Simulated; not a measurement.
**HfN: interstitial Cu**

Aim: put interstitial Cu into a supercell of HfN, relax it, and see where its spin, its levels and any extra charge sit.

Program: an electronic-structure code. Level of theory: DFT PBE, scalar-relativistic, plane waves, PAW. These are calculated values, not measurements.

## (1) Starting point

Symmetry: P6_3/mmc, No. 194, hexagonal system. Conventional cell: a = 3.134 Å, b = 3.134 Å, c = 5.417 Å, α = 90.00°, β = 90.00°, γ = 120.00°. Hf (site symmetry -6m2) has 6 N at 2.26 Å as nearest neighbours. N (site symmetry -3m) has 6 Hf at 2.26 Å as nearest neighbours.

Structure file:

```cif
data_structure
_symmetry_space_group_name_H-M 'P 1'
_symmetry_Int_Tables_number 1
_cell_length_a 7.6685
_cell_length_b 7.6685
_cell_length_c 10.8505
_cell_angle_alpha 110.648
_cell_angle_beta 110.648
_cell_angle_gamma 90.120
_cell_volume 552.87
loop_
_atom_site_label
_atom_site_type_symbol
_atom_site_fract_x
_atom_site_fract_y
_atom_site_fract_z
_atom_site_occupancy
Hf1 Hf 0.54167 0.20833 0.00000 1
Hf2 Hf 0.04167 0.70833 0.00000 1
Hf3 Hf 0.87500 0.04167 0.16667 1
Hf4 Hf 0.37500 0.54167 0.16667 1
Hf5 Hf 0.20833 0.87500 0.33333 1
Hf6 Hf 0.70833 0.37500 0.33333 1
Hf7 Hf 0.54167 0.70833 0.50000 1
Hf8 Hf 0.04167 0.20833 0.50000 1
Hf9 Hf 0.87500 0.54167 0.66667 1
Hf10 Hf 0.37500 0.04167 0.66667 1
Hf11 Hf 0.20833 0.37500 0.83333 1
Hf12 Hf 0.70833 0.87500 0.83333 1
Hf13 Hf 0.95833 0.29167 0.00000 1
Hf14 Hf 0.45833 0.79167 0.00000 1
Hf15 Hf 0.29167 0.12500 0.16667 1
Hf16 Hf 0.79167 0.62500 0.16667 1
Hf17 Hf 0.62500 0.95833 0.33333 1
Hf18 Hf 0.12500 0.45833 0.33333 1
Hf19 Hf 0.95833 0.79167 0.50000 1
Hf20 Hf 0.45833 0.29167 0.50000 1
Hf21 Hf 0.29167 0.62500 0.66667 1
Hf22 Hf 0.79167 0.12500 0.66667 1
Hf23 Hf 0.62500 0.45833 0.83333 1
Hf24 Hf 0.12500 0.95833 0.83333 1
N1 N 0.00000 0.00000 0.00000 1
N2 N 0.50000 0.50000 0.00000 1
N3 N 0.33333 0.83333 0.16667 1
N4 N 0.83333 0.33333 0.16667 1
N5 N 0.66667 0.66667 0.33333 1
N6 N 0.16667 0.16667 0.33333 1
N7 N 0.00000 0.50000 0.50000 1
N8 N 0.50000 0.00000 0.50000 1
N9 N 0.33333 0.33333 0.66667 1
N10 N 0.83333 0.83333 0.66667 1
N11 N 0.66667 0.16667 0.83333 1
N12 N 0.16667 0.66667 0.83333 1
N13 N 0.25000 0.25000 0.00000 1
N14 N 0.75000 0.75000 0.00000 1
N15 N 0.58333 0.08333 0.16667 1
N16 N 0.08333 0.58333 0.16667 1
N17 N 0.91667 0.91667 0.33333 1
N18 N 0.41667 0.41667 0.33333 1
N19 N 0.25000 0.75000 0.50000 1
N20 N 0.75000 0.25000 0.50000 1
N21 N 0.58333 0.58333 0.66667 1
N22 N 0.08333 0.08333 0.66667 1
N23 N 0.91667 0.41667 0.83333 1
N24 N 0.41667 0.91667 0.83333 1
```

The runs take a perfect supercell of 48 atoms; the defect goes to fractional position (0.000, 0.167, 0.833).

## (2) The perfect supercell

Contents of input.yaml:

```yaml
crystal:
  lattice:
    - [-4.700862, 2.714044, 5.416768]
    - [4.700862, -2.714044, 5.416768]
    - [4.700862, 8.142132, -5.416767]
  atoms:
    - { symbol: Hf, position: [0.541667, 0.208333, 0.0] }
    - { symbol: Hf, position: [0.041667, 0.708333, 0.0] }
    - { symbol: Hf, position: [0.875, 0.041666, 0.166667] }
    - { symbol: Hf, position: [0.375, 0.541666, 0.166667] }
    - { symbol: Hf, position: [0.208334, 0.875, 0.333333] }
    - { symbol: Hf, position: [0.708334, 0.375, 0.333333] }
    - { symbol: Hf, position: [0.541667, 0.708333, 0.5] }
    - { symbol: Hf, position: [0.041667, 0.208333, 0.5] }
    - { symbol: Hf, position: [0.875, 0.541666, 0.666667] }
    - { symbol: Hf, position: [0.375, 0.041666, 0.666667] }
    - { symbol: Hf, position: [0.208334, 0.375, 0.833333] }
    - { symbol: Hf, position: [0.708334, 0.875, 0.833333] }
    - { symbol: Hf, position: [0.958333, 0.291667, 0.0] }
    - { symbol: Hf, position: [0.458333, 0.791667, 0.0] }
    - { symbol: Hf, position: [0.291666, 0.125, 0.166667] }
    - { symbol: Hf, position: [0.791666, 0.625, 0.166667] }
    - { symbol: Hf, position: [0.625, 0.958334, 0.333333] }
    - { symbol: Hf, position: [0.125, 0.458334, 0.333333] }
    - { symbol: Hf, position: [0.958333, 0.791667, 0.5] }
    - { symbol: Hf, position: [0.458333, 0.291667, 0.5] }
    - { symbol: Hf, position: [0.291666, 0.625, 0.666667] }
    - { symbol: Hf, position: [0.791666, 0.125, 0.666667] }
    - { symbol: Hf, position: [0.625, 0.458334, 0.833333] }
    - { symbol: Hf, position: [0.125, 0.958334, 0.833333] }
    - { symbol: "N", position: [0.0, 0.0, 0.0] }
    - { symbol: "N", position: [0.5, 0.5, 0.0] }
    - { symbol: "N", position: [0.333333, 0.833333, 0.166667] }
    - { symbol: "N", position: [0.833333, 0.333333, 0.166667] }
    - { symbol: "N", position: [0.666667, 0.666667, 0.333333] }
    - { symbol: "N", position: [0.166667, 0.166667, 0.333333] }
    - { symbol: "N", position: [0.0, 0.5, 0.5] }
    - { symbol: "N", position: [0.5, 0.0, 0.5] }
    - { symbol: "N", position: [0.333333, 0.333333, 0.666667] }
    - { symbol: "N", position: [0.833333, 0.833333, 0.666667] }
    - { symbol: "N", position: [0.666667, 0.166667, 0.833333] }
    - { symbol: "N", position: [0.166667, 0.666667, 0.833333] }
    - { symbol: "N", position: [0.25, 0.25, 0.0] }
    - { symbol: "N", position: [0.75, 0.75, 0.0] }
    - { symbol: "N", position: [0.583333, 0.083333, 0.166667] }
    - { symbol: "N", position: [0.083333, 0.583333, 0.166667] }
    - { symbol: "N", position: [0.916667, 0.916667, 0.333333] }
    - { symbol: "N", position: [0.416667, 0.416667, 0.333333] }
    - { symbol: "N", position: [0.25, 0.75, 0.5] }
    - { symbol: "N", position: [0.75, 0.25, 0.5] }
    - { symbol: "N", position: [0.583333, 0.583333, 0.666667] }
    - { symbol: "N", position: [0.083333, 0.083333, 0.666667] }
    - { symbol: "N", position: [0.916667, 0.416667, 0.833333] }
    - { symbol: "N", position: [0.416667, 0.916667, 0.833333] }
basis:
  ecutwfc: 420
  fft_grid_basis: typed
kpoints:
  mp_grid: { grid: [2, 2, 2] }
hamiltonian:
  xc: pbe
  pseudopotentials: { kind: paw }
scf:
  occupations: { method: gaussian, width: 0.05 }
output:
  forces: true
  stress: false
  eigenvalues: true
  bader: false
  write_density: true
  volumetric_format: npy
```

The run is started by

```
> dft run input.yaml --threads 8 --pin off --max-ram 16384MiB --backend cpu --events-out ev --progress --plain --runs-dir out
```

The program printed, shortened:

```text
Warning: the atoms were moved onto the symmetric positions of the space group found under crystal.symmetry.tolerance 1.0e-5 (fractional; no operation is sought that the atoms, as they stand in a round, miss by more than twice it, and no atom is moved by as much as it), and the run uses [...]
Warning: RAYON_NUM_THREADS=8 ignored (pool sized by the plan → 8); use --threads N
[...]
Pseudopotentials: kind: paw
Pseudopotential: Hf, paw, valence charge 26, recommended cutoff 420 eV (normal), Hf.paw
Pseudopotential: N, paw, valence charge 5, recommended cutoff 420 eV (normal), N.paw
Functional definition: PBE
[...]
Crystal: 48 atoms, lattice volume = 552.872 Å³
Basis set: ecut = 420 eV, 10751 PW (Γ), exchange–correlation on 108×108×150 points (8 copies of the dense FFT grid, shifted against one another)
[...]
SCF iter   8: F=-386606.779400 eV  HF=-386606.779400 eV  |F-HF|=1.16e-10  |Δ(HF+E_count)|=   4.17e-8  Δρ=8.62e-7  dr2=3.42e-9  ethr=7.51e-12  ⟨swp⟩=4.8  Hψ=7561  notcnv=0
[...]
SCF converged after 8 iterations
Free energy (F): -386606.779400 eV
[...]
E sigma→0 (E₀):  -386606.768975 eV
Entropy (-TS):   -0.020851 eV (-0.434 meV/atom)
Fermi energy:    23.232486 eV
[...]
--- Forces (eV/Å), atoms counted from 1 ---
  atom   1  Hf     0.01419265    -0.00819413     0.00000000
  atom   2  Hf     0.01419265    -0.00819413    -0.00000000
  atom   3  Hf     0.01419265    -0.00819413    -0.00000000
  atom   4  Hf     0.01419265    -0.00819413    -0.00000000
  atom   5  Hf     0.01419265    -0.00819413     0.00000000
  atom   6  Hf     0.01419265    -0.00819413     0.00000000
  atom   7  Hf     0.01419265    -0.00819413    -0.00000000
  atom   8  Hf     0.01419265    -0.00819413    -0.00000000
[...]
--- Band table (eV; the first three rows and the last of 5) ---
[...]
```

Run time: 15 s. Hardware: 8 threads of Arm Neoverse V2, shared host; peak memory 5.2 GiB.

## (3) Relaxing the defect cell


input.yaml, as its differences from that of step 2:

```diff
@@ -16,5 +16,5 @@
     - { symbol: Hf, position: [0.375, 0.041666, 0.666667] }
-    - { symbol: Hf, position: [0.208334, 0.375, 0.833333] }
-    - { symbol: Hf, position: [0.708334, 0.875, 0.833333] }
-    - { symbol: Hf, position: [0.958333, 0.291667, 0.0] }
+    - { symbol: Hf, position: [0.2075627987, 0.3711872941, 0.8285579278] }
+    - { symbol: Hf, position: [0.7079797629, 0.8840381427, 0.8352000466] }
+    - { symbol: Hf, position: [0.9575461785, 0.2958262563, 0.0052649955], spin: 0.5 }
     - { symbol: Hf, position: [0.458333, 0.791667, 0.0] }
@@ -27,6 +27,6 @@
     - { symbol: Hf, position: [0.291666, 0.625, 0.666667] }
-    - { symbol: Hf, position: [0.791666, 0.125, 0.666667] }
+    - { symbol: Hf, position: [0.7981991536, 0.1278649789, 0.6699964375], spin: 0.5 }
     - { symbol: Hf, position: [0.625, 0.458334, 0.833333] }
-    - { symbol: Hf, position: [0.125, 0.958334, 0.833333] }
-    - { symbol: "N", position: [0.0, 0.0, 0.0] }
+    - { symbol: Hf, position: [0.121666519, 0.9547358458, 0.827152045], spin: 0.5 }
+    - { symbol: "N", position: [-0.0002720359, -0.004675618, -0.0019669198] }
     - { symbol: "N", position: [0.5, 0.5, 0.0] }
@@ -39,6 +39,6 @@
     - { symbol: "N", position: [0.333333, 0.333333, 0.666667] }
-    - { symbol: "N", position: [0.833333, 0.833333, 0.666667] }
-    - { symbol: "N", position: [0.666667, 0.166667, 0.833333] }
+    - { symbol: "N", position: [0.8348204087, 0.8301155678, 0.6655215645] }
+    - { symbol: "N", position: [0.6692717783, 0.1697342655, 0.8337899176] }
     - { symbol: "N", position: [0.166667, 0.666667, 0.833333] }
-    - { symbol: "N", position: [0.25, 0.25, 0.0] }
+    - { symbol: "N", position: [0.2508717238, 0.2458176581, 0.0024780606] }
     - { symbol: "N", position: [0.75, 0.75, 0.0] }
@@ -51,5 +51,8 @@
     - { symbol: "N", position: [0.583333, 0.583333, 0.666667] }
-    - { symbol: "N", position: [0.083333, 0.083333, 0.666667] }
-    - { symbol: "N", position: [0.916667, 0.416667, 0.833333] }
+    - { symbol: "N", position: [0.0840960016, 0.0756403621, 0.6619512199] }
+    - { symbol: "N", position: [0.9165164158, 0.4133154883, 0.8345115552] }
     - { symbol: "N", position: [0.416667, 0.916667, 0.833333] }
+    - { symbol: Cu, position: [-0.0044255906, 0.1687632368, 0.8335093869], spin: 0.5 }
+magnetization:
+  spin_polarized: true
 basis:
@@ -67,5 +70,10 @@
   stress: false
-  eigenvalues: true
+  eigenvalues: false
   bader: false
-  write_density: true
+  write_density: false
   volumetric_format: npy
+  populations: true
+relax:
+  adjacent_minimum: "off"
+  max_steps: 30
+  f_tol: 0.05
```

The run is started by

```
> dft run input.yaml --threads 8 --pin off --max-ram 16384MiB --backend cpu --events-out ev --progress --plain --runs-dir out
```

The program printed:

```text
settings of this run that can trade accuracy for cost: output.eigenvalues: false. Do not mix this run's numbers with those of runs without the same settings; the input reference describes each key
Warning: RAYON_NUM_THREADS=8 ignored (pool sized by the plan → 8); use --threads N
Engine: dft, aarch64-unknown-linux-gnu
[... 3 set-up lines as earlier in the session ...]
Pseudopotential: Cu, paw, valence charge 19, recommended cutoff 420 eV (normal), Cu.paw
[... 1 set-up line as earlier in the session ...]
  parameter kappa = 0.804
  parameter beta = 0.06672455060314922
  exchange = pbe_x(kappa = kappa, mu = beta*pi^2/3)
  correlation = pbe_c(beta = beta)
Crystal: 49 atoms, lattice volume = 552.872 Å³
Basis set: ecut = 420 eV, 10751 PW (Γ), exchange–correlation on 108×108×150 points (8 copies of the dense FFT grid, shifted against one another)
Bands: 459, of which v1, the nominal top of the filled ones, is band 382 counted from 1 (381 counted from 0)
Symmetry: 1 space group operations
Space group: P1 (ITA 1), of the structure as read, at distance tolerance 8.2e-5 Å
Magnetic group: BNS 1.1 (UNI 1), of the structure as read, at distance tolerance 8.2e-5 Å
k-points: 8
Non-local potential: Hf, projectors of the file, l = 0: 3, l = 1: 2, l = 2: 2, l = 3: 3
Non-local potential: N, projectors of the file, l = 0: 2, l = 1: 2, l = 2: 1
Non-local potential: Cu, projectors of the file, l = 0: 3, l = 1: 2, l = 2: 3, l = 3: 1
PAW form: soft (Blöchl's): semilocal exchange-correlation on the pseudo side does not see the compensation charge
PAW one-centre angular grid: Hf, 590 points (default); XC on 64 Gauss nodes
PAW one-centre angular grid: N, 110 points (default); XC on 64 Gauss nodes
PAW one-centre angular grid: Cu, 590 points (default); XC on 64 Gauss nodes
Initial density: superposition of atomic densities (chi_scale 0.1, normalization cell, long waves kept (reshape's long-wave potential 0.21 eV rms))
Starting moments: Σ|m| = 2 μB on 4 of 49 sites
Initial wavefunctions: pseudopotential atomic-orbital guess
Functional: x = pbe(κ = 0.804, μ = 0.2195149727645171), c = pbe(β = 0.06672455060314922)
SCF iter   1: F=—  HF=-393227.443523 eV  |F-HF|=—  |Δ(HF+E_count)|=         —  Δρ=1.33e-1 (↑1.18e-1 ↓1.33e-1)  dr2=3.78e2  dr2_m=3.89e-1  M=1.061 μB ∫|m|=1.194 μB  β_m=0.30  ethr=3.10e-3  ⟨swp⟩=4.9  Hψ=26917  notcnv=0  defer=470
Mixer restart at iter 1: flushing history
preconditioner: auto → Kerker (q_TF=auto, 2.879 Å⁻¹)  [metal: Δε(μ)=0.013 eV  Ē_g=18.163 eV  σ=0.050 eV  W_gap=0.15  n_scr=204 (ndim 8)  ℏωp=42.0 eV  f_vac=0.000  D(μ)=14.76/eV (n_scr^D=102)]
spin=Collinear: Kerker preconditioning applied to the charge; magnetization (m = ρ↑ − ρ↓) channel mixes plain (no charge-response kernel on spin).
SCF iter   2: F=—  HF=-393224.814441 eV  |F-HF|=—  |Δ(HF+E_count)|=    2.63e0  Δρ=5.02e-2 (↑4.63e-2 ↓5.02e-2)  dr2=2.49e1  dr2_m=9.29e-2  M=0.406 μB ∫|m|=0.671 μB  β_m=0.26  ethr=3.10e-3  ⟨swp⟩=4.8  Hψ=26866  notcnv=0  defer=1098
SCF iter   3: F=—  HF=-393214.240287 eV  |F-HF|=—  |Δ(HF+E_count)|=    1.06e1  Δρ=2.44e-2 (↑2.23e-2 ↓2.44e-2)  dr2=7.81e0  dr2_m=6.24e-2  M=0.423 μB ∫|m|=0.678 μB  β_m=0.47  ethr=3.10e-3  ⟨swp⟩=4.0  Hψ=16746  notcnv=0  defer=1075
SCF iter   4: F=—  HF=-393213.863802 eV  |F-HF|=—  |Δ(HF+E_count)|=   3.76e-1  Δρ=1.09e-2 (↑1.09e-2 ↓1.01e-2)  dr2=3.35e0  dr2_m=1.06e-2  M=0.337 μB ∫|m|=0.575 μB  β_m=0.67  ethr=1.02e-3  ⟨swp⟩=4.2  Hψ=17807  notcnv=0  defer=1079
SCF iter   5: F=—  HF=-393214.145172 eV  |F-HF|=—  |Δ(HF+E_count)|=   2.81e-1  Δρ=5.46e-3 (↑5.46e-3 ↓4.78e-3)  dr2=4.48e-1  dr2_m=1.26e-3  M=0.170 μB ∫|m|=0.359 μB  β_m=0.75  ethr=4.40e-4  ⟨swp⟩=2.9  Hψ=14824  notcnv=0  defer=1079
SCF iter   6: F=—  HF=-393214.092958 eV  |F-HF|=—  |Δ(HF+E_count)|=   5.22e-2  Δρ=2.39e-3 (↑2.25e-3 ↓2.39e-3)  dr2=1.02e-1  dr2_m=1.51e-4  M=0.121 μB ∫|m|=0.268 μB  β_m=0.77  ethr=5.87e-5  ⟨swp⟩=2.0  Hψ=14690  notcnv=0  defer=1085
[... 117 lines left out ...]
    - { symbol: Hf, position: [0.4543573937402477, 0.2895873320639433, 0.4956643684508141] }
    - { symbol: Hf, position: [0.2942704595322465, 0.6237442012156286, 0.6628468336122356] }
    - { symbol: Hf, position: [0.7575853758189375, 0.10285295830027145, 0.6458930074633078] }
    - { symbol: Hf, position: [0.6303394289805052, 0.4575378156955592, 0.8332512389046752] }
    - { symbol: Hf, position: [0.12819503027463344, 0.9356008081577432, 0.8332466575025446] }
    - { symbol: N, position: [0.0007170285081962596, -0.0023499239317270877, 0.0031228536617986225] }
    - { symbol: N, position: [0.514252108501134, 0.5050243141504767, 0.009751341389384372] }
    - { symbol: N, position: [0.33134453677600584, 0.8298357743284871, 0.16664546155296728] }
    - { symbol: N, position: [0.8276287350462004, 0.3343312152821056, 0.17561308879043183] }
    - { symbol: N, position: [0.663012863737256, 0.6634707916936109, 0.33305820042218076] }
    - { symbol: N, position: [0.16320249052913308, 0.16366897760699697, 0.3334439461801772] }
    - { symbol: N, position: [-0.002044251326932372, 0.49643477102354605, 0.4998600708524856] }
    - { symbol: N, position: [0.4852652186713455, -0.008042531683818672, 0.4908858721690431] }
    - { symbol: N, position: [0.33775910778807205, 0.328518032645851, 0.6567574043881738] }
    - { symbol: N, position: [0.8308445750414168, 0.8277710464722903, 0.6633778882242519] }
    - { symbol: N, position: [0.662465604863794, 0.16697265224940613, 0.8332525384176357] }
    - { symbol: N, position: [0.1686546600361077, 0.6661208294658344, 0.8332543591561723] }
    - { symbol: N, position: [0.25773022042372, 0.24953653668273967, 0.0036068293625516022] }
    - { symbol: N, position: [0.7512426822932365, 0.7500760198596482, -7.762380285178879e-5] }
    - { symbol: N, position: [0.5803419368992994, 0.08204618538375164, 0.1661632620628708] }
    - { symbol: N, position: [0.08026707738948785, 0.5787475968155318, 0.16617858181272596] }
    - { symbol: N, position: [0.9144064105137277, 0.9160023534679662, 0.3352554143881423] }
    - { symbol: N, position: [0.4124044966006534, 0.41399723515036674, 0.33124626150830294] }
    - { symbol: N, position: [0.24742414505204205, 0.7491314833386932, 0.5003379553156612] }
    - { symbol: N, position: [0.7473416156193716, 0.24582054301908154, 0.5003260694957928] }
    - { symbol: N, position: [0.584566904309719, 0.5833981268857971, 0.6665745095887982] }
    - { symbol: N, position: [0.08736105092314608, 0.0791743355087334, 0.6628945479707048] }
    - { symbol: N, position: [0.9042963478359609, 0.4337770351889838, 0.8332674319528796] }
    - { symbol: N, position: [0.41800023054333635, 0.9156338454894961, 0.8332489296600615] }
    - { symbol: Cu, position: [0.03839989186984666, 0.2293138842582872, 0.8332442338775481] }
--- Löwdin populations: 49 sites ---
  site symbol       q [e]    m [muB]
     0     Hf     25.2932    -0.0000
     1     Hf     25.2802    -0.0000
     2     Hf     25.3148    -0.0000
     3     Hf     25.2818     0.0000
     4     Hf     25.3056    -0.0000
     5     Hf     25.3056    -0.0000
     6     Hf     25.3148     0.0000
     7     Hf     25.2818     0.0000
     8     Hf     25.2802     0.0000
     9     Hf     25.2932    -0.0000
    10     Hf     25.5100     0.0000
    11     Hf     25.2765    -0.0000
    12     Hf     25.4310    -0.0000
    13     Hf     25.3301     0.0000
    14     Hf     25.2969     0.0000
    15     Hf     25.3112     0.0000
    16     Hf     25.3154    -0.0000
    17     Hf     25.3154     0.0000
    18     Hf     25.2969     0.0000
    19     Hf     25.3112     0.0000
    20     Hf     25.3301     0.0000
    21     Hf     25.4310     0.0000
    22     Hf     25.3059     0.0000
    23     Hf     25.4002     0.0000
    24      N      5.6220     0.0000
    25      N      5.6006     0.0000
    26      N      5.6395    -0.0000
    27      N      5.6012    -0.0000
    28      N      5.6312     0.0000
    29      N      5.6313     0.0000
    30      N      5.6395    -0.0000
    31      N      5.6012    -0.0000
    32      N      5.6006     0.0000
    33      N      5.6220     0.0000
    34      N      5.6309     0.0000
    35      N      5.5859     0.0000
    36      N      5.7363    -0.0000
    37      N      5.6482     0.0000
    38      N      5.6343    -0.0000
    39      N      5.6509    -0.0000
    40      N      5.6344    -0.0000
    41      N      5.6344     0.0000
    42      N      5.6343     0.0000
    43      N      5.6509    -0.0000
    44      N      5.6482     0.0000
    45      N      5.7363    -0.0000
    46      N      5.7327     0.0000
    47      N      5.6520     0.0000
    48     Cu     18.1333    -0.0000
  spilling = 0.002169 (of n_electrons = 763.000000)
settings of this run that can trade accuracy for cost: output.eigenvalues: false. Do not mix this run's numbers with those of runs without the same settings; the input reference describes each key
```

It took 12 min on 8 threads of Arm Neoverse V2, shared host; peak memory 9.2 GiB.

```tsv
step	energy from step 1 (eV)	largest force component (eV/Å)
1	0.000	22.231
2	-6.828	6.541
3	-8.531	2.573
4	-8.983	0.927
5	-8.951	0.512
6	-9.077	0.301
7	-9.101	0.241
8	-9.108	0.054
9	-9.108	0.013
```

(Part 1 of 4 ends here.)
